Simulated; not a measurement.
A run of the program:

File input:

```
crystal:
  lattice:
    - [-1.66, 1.66, 4.096]
    - [1.66, -1.66, 4.096]
    - [1.66, 1.66, -4.096]
  atoms:
    - { symbol: W, position: [0.0, 0.0, 0.0] }
    - { symbol: Ge, position: [0.6667, 0.6667, 0.0] }
    - { symbol: Ge, position: [0.3333, 0.3333, 0.0] }
hamiltonian:
  xc: b3lyp
  pseudopotentials: { kind: paw }
kpoints:
  mp_grid: { grid: [6, 6, 6] }
scf:
  occupations: { method: fermi_dirac, width: 0.05 }
output:
  forces: true
  stress: true
  eigenvalues: true
  write_density: true
  write_potential: true
  elf: true
  volumetric_format: npy
```

Hardware: 1 × NVIDIA H100 80GB HBM3 with 2 threads of AMD EPYC 7R13 Processor (Zen 3), on a shared host.

Problem. Estimate the wall time of this run.

Solution. Wall time 39 s on 1 × NVIDIA H100 80GB HBM3 with 2 threads of AMD EPYC 7R13 Processor (Zen 3) (shared host), peak memory 2.9 GiB. Counts: scf iterations 43, plane waves 897, k points 30, bands 26.
